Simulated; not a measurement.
# Al2FH3OS: a spread of methods and bases

How do the results and run time of Al2FH3OS respond when the settings are drawn wide?

Program: an electronic-structure code, Gaussian basis. Level of theory: the settings change from run to run. These are calculated values, not measurements.

### 1 The relaxed structure

An earlier PBE0-D4 in a triple-zeta def2 set relaxation fixed the geometry.

8 atoms, charge 0, spin multiplicity 1.

Atoms are counted from 1 here; the program's logs count them from 0.

Bond lengths: O1–Al2 1.694 Å, O1–H6 0.956 Å, Al2–S3 2.192 Å, Al2–Al4 2.572 Å, S3–H7 1.345 Å, Al4–F5 1.659 Å, Al4–H8 1.585 Å. Angles: Al2–O1–H6 125.7°, O1–Al2–S3 118.8°, O1–Al2–Al4 119.7°, S3–Al2–Al4 121.6°, Al2–S3–H7 92.2°, Al2–Al4–F5 112.8°, Al2–Al4–H8 131.6°, F5–Al4–H8 115.5°.

### 2 wB97X/def2-TZVP

Options: coordinates scaled by 0.92, high accuracy, the search for lower states set to full.

Input file in.yaml:

```yaml
crystal:
  periodic: [false, false, false]
  atoms:
    - {symbol: O, position_ang: [-1.924027, -0.837257, -0.074953]}
    - {symbol: Al, position_ang: [-0.653409, 0.046088, 0.112654]}
    - {symbol: S, position_ang: [-0.858262, 1.882206, 0.920856]}
    - {symbol: Al, position_ang: [1.459577, -0.786319, -0.551262]}
    - {symbol: F, position_ang: [2.595140, 0.195854, -0.278713]}
    - {symbol: H, position_ang: [-2.744757, -0.608682, 0.143584]}
    - {symbol: H, position_ang: [0.356079, 2.104765, 0.840533]}
    - {symbol: H, position_ang: [1.854483, -2.049098, -1.164036]}
basis:
  gaussian: {orbitals: def2-TZVP}
hamiltonian: {xc: {name: wB97X}}
accuracy: high
scf: {lower_state_search: full}
output: {forces: true}
```

Command:

```sh
$ dft run in.yaml --threads 2 --pin off --events-out ev --progress --plain --max-ram 4352MiB
```

Standard output:

```text
Functional definition: wB97X
  name "wB97X"
  cite "Chai & Head-Gordon, J. Chem. Phys. 128, 084106 (2008) doi:10.1063/1.2834918"
  cite "Becke, J. Chem. Phys. 107, 8554 (1997) doi:10.1063/1.475007"
  parameter omega = 0.3/bohr
  parameter cx = 0.157706
  parameter cx1 = 0.726479
  parameter cx2 = 1.04760
  parameter cx3 = -5.70635
  parameter cx4 = 13.2794
  parameter css1 = -4.33879
  parameter css2 = 18.2308
  parameter css3 = -31.7430
  parameter css4 = 17.2901
  parameter cos1 = 2.37031
  parameter cos2 = -11.3995
  parameter cos3 = 6.58405
  parameter cos4 = -3.78132
  # The coefficients of nought are those of the uniform gas.
  exchange = spin_sum(e_x_unif_sr(omega)*poly(b97_u_x, 1 - cx, cx1, cx2, cx3, cx4)) + cx*exact_x_sr(omega)
      + exact_x_lr(omega)
  correlation = spin_sum(e_c_pw_same_spin*poly(b97_u_same, 1, css1, css2, css3, css4))
      + integral(e_c_pw_opposite_spin*poly(b97_u_opposite, 1, cos1, cos2, cos3, cos4))
3290 factors; integrals over basis functions are off by at most 1.8e-8 eV
518 factors; integrals over basis functions are off by at most 2.4e-9 eV
mean field evaluation 1: about -28839.0783 eV, gradient 6.9e1 eV
mean field evaluation 2: about -28839.1635 eV, gradient 6.9e1 eV
mean field evaluation 4: about -28846.5976 eV, gradient 3.8e0 eV
mean field evaluation 8: about -28846.6529 eV, gradient 3.0e-1 eV
mean field evaluation 16: about -28846.6535 eV, gradient 2.4e-4 eV
mean field -28846.65345654 eV, -1060.0949615638 hartree, gradient 5.1e-8 eV, S^2 0.000000; 0 other end points of the search recorded, 0 dependent functions left out
the calculation of the forces begins
reference -28846.65345282 eV, -1060.0949614271 hartree; 31, 31 occupied and 160, 160 virtual orbitals, 3290 factors
Total energy: -28846.65345282 eV, -1060.0949614271 hartree
Atom 0 at    -1.924027    -0.837257    -0.074953 Å, force     0.270386    -4.076053    -1.772908 eV/Å
Atom 1 at    -0.653409     0.046088     0.112654 Å, force     3.272872     0.507672    -0.266975 eV/Å
Atom 2 at    -0.858262     1.882206     0.920856 Å, force    -3.843321     2.480249     1.605744 eV/Å
Atom 3 at     1.459577    -0.786319    -0.551262 Å, force    -2.973415    -2.394035    -0.634316 eV/Å
Atom 4 at     2.595140     0.195854    -0.278713 Å, force     4.285305     3.651438     1.003618 eV/Å
Atom 5 at    -2.744757    -0.608682     0.143584 Å, force    -5.187067     0.990219     1.187794 eV/Å
Atom 6 at     0.356079     2.104765     0.840533 Å, force     3.577017     0.779122    -0.184274 eV/Å
Atom 7 at     1.854483    -2.049098    -1.164036 Å, force     0.598222    -1.938613    -0.938684 eV/Å
Dipole moment:    -0.241022    -0.056876     0.009810 e Å
```

Wall time 57 s (2 threads of Arm Neoverse V2, shared host); peak memory 1.4 GiB.

Largest force 5.719 eV/Å, dipole 1.19 D.

### 3 wB97M-V/x2c-TZVPPall

Set apart from the defaults: multiplicity 3, the search for lower states set to light.

Input file in.yaml:

```yaml
crystal:
  periodic: [false, false, false]
  atoms:
    - {symbol: O, position_ang: [-2.091334, -0.910061, -0.081470]}
    - {symbol: Al, position_ang: [-0.710227, 0.050096, 0.122450]}
    - {symbol: S, position_ang: [-0.932894, 2.045876, 1.000931]}
    - {symbol: Al, position_ang: [1.586497, -0.854694, -0.599198]}
    - {symbol: F, position_ang: [2.820804, 0.212885, -0.302949]}
    - {symbol: H, position_ang: [-2.983431, -0.661611, 0.156070]}
    - {symbol: H, position_ang: [0.387043, 2.287789, 0.913623]}
    - {symbol: H, position_ang: [2.015742, -2.227280, -1.265256]}
basis:
  gaussian: {orbitals: x2c-TZVPPall}
magnetization: {spin_polarized: true, initial_magnetization: 2}
hamiltonian: {xc: {name: wB97M-V}}
scf: {lower_state_search: light}
```

The command is unchanged.

Standard output:

```text
Functional definition: wB97M-V
  name "wB97M-V"
  cite "Mardirossian & Head-Gordon, J. Chem. Phys. 144, 214110 (2016) doi:10.1063/1.4952647"
  cite "Becke, J. Chem. Phys. 107, 8554 (1997) doi:10.1063/1.475007"
  cite "Vydrov & Van Voorhis, J. Chem. Phys. 133, 244103 (2010) doi:10.1063/1.3521275"
  # Of w^i u^j: cxij and so on, Table III.
  parameter omega = 0.3/bohr
  parameter cx = 0.15
  parameter cx01 = 1.007
  parameter cx10 = 0.259
  parameter css00 = 0.443
  parameter css04 = -1.437
  parameter css10 = -4.535
  parameter css20 = -3.390
  parameter css43 = 4.278
  parameter cos00 = 1.000
  parameter cos10 = 1.358
  parameter cos20 = 2.924
  parameter cos21 = -8.812
  parameter cos60 = -1.390
  parameter cos61 = 9.142
  parameter b = 6.0
  parameter c = 0.01
  gx(w, u) = 1 - cx + cx01*u + cx10*w
  gss(w, u) = css00 + css04*u^4 + css10*w + css20*w^2 + css43*w^4*u^3
  gos(w, u) = cos00 + cos10*w + (cos20 + cos21*u)*w^2 + (cos60 + cos61*u)*w^6
  exchange = spin_sum(e_x_unif_sr(omega)*gx(b97_w, b97_u_x)) + cx*exact_x_sr(omega) + exact_x_lr(omega)
  correlation = spin_sum(e_c_pw_mod_same_spin*gss(b97_w, b97_u_same))
      + integral(e_c_pw_mod_opposite_spin*gos(b97_w_opposite, b97_u_opposite)) + vv10(b, c)
1310 factors; their error is unknown
288 factors; integrals over basis functions are off by at most 1.2e-5 eV
mean field evaluation 1: about -28893.2000 eV, gradient 4.5e1 eV
mean field evaluation 2: about -28889.1107 eV, gradient 6.0e1 eV
mean field evaluation 4: about -28900.3604 eV, gradient 1.4e0 eV
mean field evaluation 8: about -28900.3917 eV, gradient 1.1e-1 eV
mean field evaluation 16: about -28900.4320 eV, gradient 2.1e-3 eV
mean field -28900.43197286 eV, -1062.0712855863 hartree, gradient 6.5e-5 eV, S^2 2.003293; 2 other end points of the search recorded, 0 dependent functions left out
reference -28900.43202874 eV, -1062.0712876398 hartree; 32, 30 occupied and 198, 200 virtual orbitals, 1310 factors
Total energy: -28900.43202874 eV, -1062.0712876398 hartree
Relativity: scalar
```

Run time: 35 s. Hardware: 2 threads of Arm Neoverse V2, shared host; peak memory 1.1 GiB.

⟨S²⟩ 2.003.

### 4 wB97/6-31++G**

This run has charge -1, multiplicity 2, restricted open-shell orbitals, atoms shaken by 0.08 Å.

Input file in.yaml:

```yaml
crystal:
  periodic: [false, false, false]
  atoms:
    - {symbol: O, position_ang: [-1.932971, -0.862252, -0.126211]}
    - {symbol: Al, position_ang: [-0.731418, 0.017448, 0.018372]}
    - {symbol: S, position_ang: [-0.841001, 2.067561, 1.028582]}
    - {symbol: Al, position_ang: [1.529747, -0.688543, -0.456345]}
    - {symbol: F, position_ang: [2.837847, 0.354938, -0.319443]}
    - {symbol: H, position_ang: [-3.067871, -0.729227, 0.227277]}
    - {symbol: H, position_ang: [0.414137, 2.300574, 0.950901]}
    - {symbol: H, position_ang: [1.897245, -2.233848, -1.203578]}
basis:
  gaussian: {orbitals: "6-31++G**"}
total_charge: -1
magnetization: {spin_polarized: false, initial_magnetization: 1}
hamiltonian: {xc: {name: wB97}}
output: {forces: true}
```

Same command.

Standard output:

```text
Functional definition: wB97
  name "wB97"
  cite "Chai & Head-Gordon, J. Chem. Phys. 128, 084106 (2008) doi:10.1063/1.2834918"
  cite "Becke, J. Chem. Phys. 107, 8554 (1997) doi:10.1063/1.475007"
  parameter omega = 0.4/bohr
  parameter cx1 = 1.13116
  parameter cx2 = -2.74915
  parameter cx3 = 12.0900
  parameter cx4 = -5.71642
  parameter css1 = -2.55352
  parameter css2 = 11.8926
  parameter css3 = -26.9452
  parameter css4 = 17.0927
  parameter cos1 = 3.99051
  parameter cos2 = -17.0066
  parameter cos3 = 1.07292
  parameter cos4 = 8.88211
  # The coefficients of nought are those of the uniform gas.
  exchange = spin_sum(e_x_unif_sr(omega)*poly(b97_u_x, 1, cx1, cx2, cx3, cx4)) + exact_x_lr(omega)
  correlation = spin_sum(e_c_pw_same_spin*poly(b97_u_same, 1, css1, css2, css3, css4))
      + integral(e_c_pw_opposite_spin*poly(b97_u_opposite, 1, cos1, cos2, cos3, cos4))
1191 factors; their error is unknown
429 factors; integrals over basis functions are off by at most 3.0e-5 eV
mean field evaluation 1: about -28838.6741 eV, gradient 3.9e1 eV
mean field evaluation 2: about -28837.6814 eV, gradient 5.3e1 eV
mean field evaluation 4: about -28842.8188 eV, gradient 2.4e0 eV
mean field evaluation 8: about -28842.9437 eV, gradient 2.7e-1 eV
mean field evaluation 16: about -28842.8573 eV, gradient 2.5e-3 eV
mean field evaluation 32: about -28842.7391 eV, gradient 1.8e0 eV
mean field -28842.85730625 eV, -1059.9554556140 hartree, gradient 5.0e-5 eV, S^2 0.750000; 2 other end points of the search recorded, 0 dependent functions left out
the calculation of the forces begins
reference -28842.85729058 eV, -1059.9554550379 hartree; 32, 31 occupied and 93, 94 virtual orbitals, 1191 factors
Total energy: -28842.85729058 eV, -1059.9554550379 hartree
Atom 0 at    -1.932971    -0.862252    -0.126211 Å, force   -15.310315    -5.425500     1.006830 eV/Å
Atom 1 at    -0.731418     0.017448     0.018372 Å, force     9.326746     6.479532     0.979268 eV/Å
Atom 2 at    -0.841001     2.067561     1.028582 Å, force    -2.414989    -0.293128     0.202294 eV/Å
Atom 3 at     1.529747    -0.688543    -0.456345 Å, force    -0.608200    -2.112834    -0.607678 eV/Å
Atom 4 at     2.837847     0.354938    -0.319443 Å, force     1.050844     0.740306     0.022955 eV/Å
Atom 5 at    -3.067871    -0.729227     0.227277 Å, force     6.056076    -0.726846    -1.873620 eV/Å
Atom 6 at     0.414137     2.300574     0.950901 Å, force     1.937164     0.233463    -0.176471 eV/Å
Atom 7 at     1.897245    -2.233848    -1.203578 Å, force    -0.037325     1.105009     0.446423 eV/Å
Dipole moment:    -0.996913     0.293222     0.261122 e Å
```

Wall time 18 s (2 threads of Arm Neoverse V2, shared host); peak memory 0.54 GiB.

Largest force 16.274 eV/Å.

### 5 PBE0-DH/def2-SVP

Input file in.yaml:

```yaml
crystal:
  periodic: [false, false, false]
  atoms:
    - {symbol: O, position_ang: [-2.091334, -0.910061, -0.081470]}
    - {symbol: Al, position_ang: [-0.710227, 0.050096, 0.122450]}
    - {symbol: S, position_ang: [-0.932894, 2.045876, 1.000931]}
    - {symbol: Al, position_ang: [1.586497, -0.854694, -0.599198]}
    - {symbol: F, position_ang: [2.820804, 0.212885, -0.302949]}
    - {symbol: H, position_ang: [-2.983431, -0.661611, 0.156070]}
    - {symbol: H, position_ang: [0.387043, 2.287789, 0.913623]}
    - {symbol: H, position_ang: [2.015742, -2.227280, -1.265256]}
basis:
  gaussian: {orbitals: def2-SVP}
hamiltonian: {xc: {name: PBE0-DH}}
```

The command is unchanged.

Standard output:

```text
Functional definition: PBE0-DH
  name "PBE0-DH"
  cite "Brémond & Adamo, J. Chem. Phys. 135, 024106 (2011) doi:10.1063/1.3604569"
  cite "Perdew, Burke & Ernzerhof, Phys. Rev. Lett. 77, 3865 (1996) doi:10.1103/PhysRevLett.77.3865"
  parameter a = 1/2
  parameter c = 1/8
  exchange = (1 - a)*pbe_x + a*exact_x
  correlation = (1 - c)*pbe_c + c*(mp2_os + mp2_ss)
889 factors; integrals over basis functions are off by at most 1.0e-3 eV
mean field evaluation 1: about -28809.3165 eV, gradient 5.6e1 eV
mean field evaluation 2: about -28809.4731 eV, gradient 5.6e1 eV
mean field evaluation 4: about -28815.0478 eV, gradient 4.2e0 eV
mean field evaluation 8: about -28815.1178 eV, gradient 5.2e-1 eV
mean field evaluation 16: about -28815.1184 eV, gradient 9.6e-5 eV
mean field -28815.11842131 eV, -1058.9360703942 hartree, gradient 2.9e-6 eV, S^2 0.000000; 0 other end points of the search recorded, 0 dependent functions left out
17 core orbitals not correlated: weight in the atoms' cores, before any rotation towards them, 1.000 or more for the frozen orbitals, at most 0.000 for the correlated occupied ones
reference -28815.11844334 eV, -1058.9360712041 hartree; 14, 14 occupied and 66, 66 virtual orbitals, 889 factors
second order -20.83659825 eV of doubles, -0.00000000 eV of singles
Total energy: -28817.72301812 eV, -1059.0317875618 hartree
```

Run time: 2.7 s. Hardware: 2 threads of Arm Neoverse V2, shared host; peak memory 0.43 GiB.

### 6 rPW86-PBE/def2-SVP

This run has D3(BJ) with three-body dispersion.

Changes to in.yaml since step 5:

```diff
@@ -13,2 +13,3 @@
   gaussian: {orbitals: def2-SVP}
-hamiltonian: {xc: {name: PBE0-DH}}
+hamiltonian: {xc: {name: rPW86-PBE}, dispersion: d3bjatm}
+output: {forces: true}
```

The command is unchanged.

Standard output:

```text
Functional definition: rPW86-PBE
  name "rPW86-PBE"
  cite "Murray, Lee & Langreth, J. Chem. Theory Comput. 5, 2754 (2009) doi:10.1021/ct900365q"
  cite "Perdew, Burke & Ernzerhof, Phys. Rev. Lett. 77, 3865 (1996) doi:10.1103/PhysRevLett.77.3865"
  parent pbe
  exchange = rpw86_x
  correlation = pbe_c
1056 factors; their error is unknown
mean field evaluation 1: about -28857.3599 eV, gradient 7.5e1 eV
mean field evaluation 2: about -28753.6553 eV, gradient 2.1e2 eV
mean field evaluation 4: about -28866.0833 eV, gradient 2.4e1 eV
mean field evaluation 8: about -28867.4335 eV, gradient 1.7e-1 eV
mean field evaluation 16: about -28867.3688 eV, gradient 2.6e-4 eV
mean field -28867.36878733 eV, -1060.8562359290 hartree, gradient 4.0e-5 eV, S^2 0.000000; 0 other end points of the search recorded, 0 dependent functions left out
the calculation of the forces begins
reference -28867.36890584 eV, -1060.8562402841 hartree; 31, 31 occupied and 66, 66 virtual orbitals, 1056 factors
Total energy: -28867.53329464 eV, -1060.8622814610 hartree
Atom 0 at    -2.091334    -0.910061    -0.081470 Å, force     0.019539    -0.618734    -0.266055 eV/Å
Atom 1 at    -0.710227     0.050096     0.122450 Å, force     0.741179     0.104590    -0.065617 eV/Å
Atom 2 at    -0.932894     2.045876     1.000931 Å, force    -0.470123     0.263569     0.179700 eV/Å
Atom 3 at     1.586497    -0.854694    -0.599198 Å, force    -0.832876    -0.471382    -0.089822 eV/Å
Atom 4 at     2.820804     0.212885    -0.302949 Å, force     0.755424     0.616828     0.164534 eV/Å
Atom 5 at    -2.983431    -0.661611     0.156070 Å, force    -0.718732     0.137845     0.164987 eV/Å
Atom 6 at     0.387043     2.287789     0.913623 Å, force     0.457917     0.086911    -0.028709 eV/Å
Atom 7 at     2.015742    -2.227280    -1.265256 Å, force     0.047671    -0.119628    -0.059018 eV/Å
Dipole moment:    -0.242780    -0.088317    -0.003911 e Å
```

Run time: 4 s. Hardware: 2 threads of Arm Neoverse V2, shared host; peak memory 0.43 GiB.

Largest force 0.989 eV/Å, dipole 1.24 D.

### 7 r2SCAN/pcseg-2

This run has unrestricted orbitals, the search for lower states set to light.

Changes to in.yaml since step 6:

```diff
@@ -12,4 +12,6 @@
 basis:
-  gaussian: {orbitals: def2-SVP}
-hamiltonian: {xc: {name: rPW86-PBE}, dispersion: d3bjatm}
+  gaussian: {orbitals: pcseg-2}
+magnetization: {spin_polarized: true, initial_magnetization: 0}
+hamiltonian: {xc: {name: r2SCAN}}
+scf: {lower_state_search: light}
 output: {forces: true}
```

Launched as before.

Standard output:

```text
Functional definition: r2SCAN
  name "r2SCAN"
  cite "Furness, Kaplan, Ning, Perdew & Sun, J. Phys. Chem. Lett. 11, 8208 (2020) doi:10.1021/acs.jpclett.0c02405"
  cite "Furness, Kaplan, Ning, Perdew & Sun, J. Phys. Chem. Lett. 11, 9248 (2020) doi:10.1021/acs.jpclett.0c03077"
  parent r2scan
  parameter k0 = 0.174
  parameter k1 = 0.065
  parameter a1 = 4.9479
  exchange = r2scan_x(k0 = k0, k1 = k1, a1 = a1)
  correlation = r2scan_c
1235 factors; their error is unknown
mean field evaluation 1: about -28835.9766 eV, gradient 5.4e1 eV
mean field evaluation 2: about -28764.8271 eV, gradient 1.3e2 eV
mean field evaluation 4: about -28845.1507 eV, gradient 1.3e1 eV
mean field evaluation 8: about -28845.7226 eV, gradient 1.2e-1 eV
mean field evaluation 16: about -28845.6838 eV, gradient 3.5e-4 eV
mean field -28845.68380845 eV, -1060.0593276540 hartree, gradient 3.2e-5 eV, S^2 0.000000; 0 other end points of the search recorded, 0 dependent functions left out
the calculation of the forces begins
reference -28845.68383008 eV, -1060.0593284488 hartree; 31, 31 occupied and 173, 173 virtual orbitals, 1235 factors
Total energy: -28845.68383008 eV, -1060.0593284488 hartree
Atom 0 at    -2.091334    -0.910061    -0.081470 Å, force     0.008068     0.051438     0.020392 eV/Å
Atom 1 at    -0.710227     0.050096     0.122450 Å, force    -0.003419    -0.003624    -0.001142 eV/Å
Atom 2 at    -0.932894     2.045876     1.000931 Å, force    -0.019416     0.001374     0.003705 eV/Å
Atom 3 at     1.586497    -0.854694    -0.599198 Å, force     0.088577    -0.025801    -0.023339 eV/Å
Atom 4 at     2.820804     0.212885    -0.302949 Å, force    -0.044356    -0.033227    -0.009040 eV/Å
Atom 5 at    -2.983431    -0.661611     0.156070 Å, force    -0.035203    -0.034444    -0.009485 eV/Å
Atom 6 at     0.387043     2.287789     0.913623 Å, force     0.013164     0.008317     0.001735 eV/Å
Atom 7 at     2.015742    -2.227280    -1.265256 Å, force    -0.007415     0.035967     0.017174 eV/Å
Dipole moment:    -0.226494    -0.137394    -0.028011 e Å
```

Wall time 15 s (2 threads of Arm Neoverse V2, shared host); peak memory 0.43 GiB.

Largest force 0.095 eV/Å, dipole 1.28 D, ⟨S²⟩ 0.000.

### 8 r2SCAN50/def2-mTZVPP

This run has D4 dispersion.

Changes to in.yaml since step 7:

```diff
@@ -12,6 +12,4 @@
 basis:
-  gaussian: {orbitals: pcseg-2}
-magnetization: {spin_polarized: true, initial_magnetization: 0}
-hamiltonian: {xc: {name: r2SCAN}}
-scf: {lower_state_search: light}
+  gaussian: {orbitals: def2-mTZVPP}
+hamiltonian: {xc: {name: r2SCAN50}, dispersion: d4}
 output: {forces: true}
```

Same command.

Standard output:

```text
Functional definition: r2SCAN50
  name "r2SCAN50"
  cite "Bursch, Neugebauer, Ehlert & Grimme, J. Chem. Phys. 156, 134105 (2022) doi:10.1063/5.0086040"
  cite "Furness, Kaplan, Ning, Perdew & Sun, J. Phys. Chem. Lett. 11, 8208 (2020) doi:10.1021/acs.jpclett.0c02405"
  cite "Furness, Kaplan, Ning, Perdew & Sun, J. Phys. Chem. Lett. 11, 9248 (2020) doi:10.1021/acs.jpclett.0c03077"
  parent r2scan
  parameter a = 0.5
  parameter k0 = 0.174
  parameter k1 = 0.065
  parameter a1 = 4.9479
  exchange = (1 - a)*r2scan_x(k0 = k0, k1 = k1, a1 = a1) + a*exact_x
  correlation = r2scan_c
1199 factors; integrals over basis functions are off by at most 1.2e-3 eV
mean field evaluation 1: about -28836.9668 eV, gradient 5.9e1 eV
mean field evaluation 2: about -28833.9181 eV, gradient 7.5e1 eV
mean field evaluation 4: about -28842.8273 eV, gradient 2.3e0 eV
mean field evaluation 8: about -28842.8559 eV, gradient 1.6e-1 eV
mean field evaluation 16: about -28842.8560 eV, gradient 3.6e-5 eV
mean field -28842.85599364 eV, -1059.9554073762 hartree, gradient 3.6e-5 eV, S^2 0.000000; 0 other end points of the search recorded, 0 dependent functions left out
the calculation of the forces begins
reference -28842.85600208 eV, -1059.9554076864 hartree; 31, 31 occupied and 103, 103 virtual orbitals, 1199 factors
Total energy: -28842.91398269 eV, -1059.9575384345 hartree
Atom 0 at    -2.091334    -0.910061    -0.081470 Å, force    -0.326568     0.323603     0.185659 eV/Å
Atom 1 at    -0.710227     0.050096     0.122450 Å, force    -0.109459    -0.100360    -0.026757 eV/Å
Atom 2 at    -0.932894     2.045876     1.000931 Å, force     0.229174    -0.112499    -0.080407 eV/Å
Atom 3 at     1.586497    -0.854694    -0.599198 Å, force     0.182175     0.080854     0.009808 eV/Å
Atom 4 at     2.820804     0.212885    -0.302949 Å, force    -0.228144    -0.207784    -0.059813 eV/Å
Atom 5 at    -2.983431    -0.661611     0.156070 Å, force     0.514637    -0.153665    -0.141482 eV/Å
Atom 6 at     0.387043     2.287789     0.913623 Å, force    -0.210020    -0.005063     0.028195 eV/Å
Atom 7 at     2.015742    -2.227280    -1.265256 Å, force    -0.051795     0.174914     0.084797 eV/Å
Dipole moment:    -0.232984    -0.182052    -0.046578 e Å
```

It took 6 s on 2 threads of Arm Neoverse V2, shared host; peak memory 0.43 GiB.

Largest force 0.555 eV/Å, dipole 1.44 D.

[end of part 1 of 2]
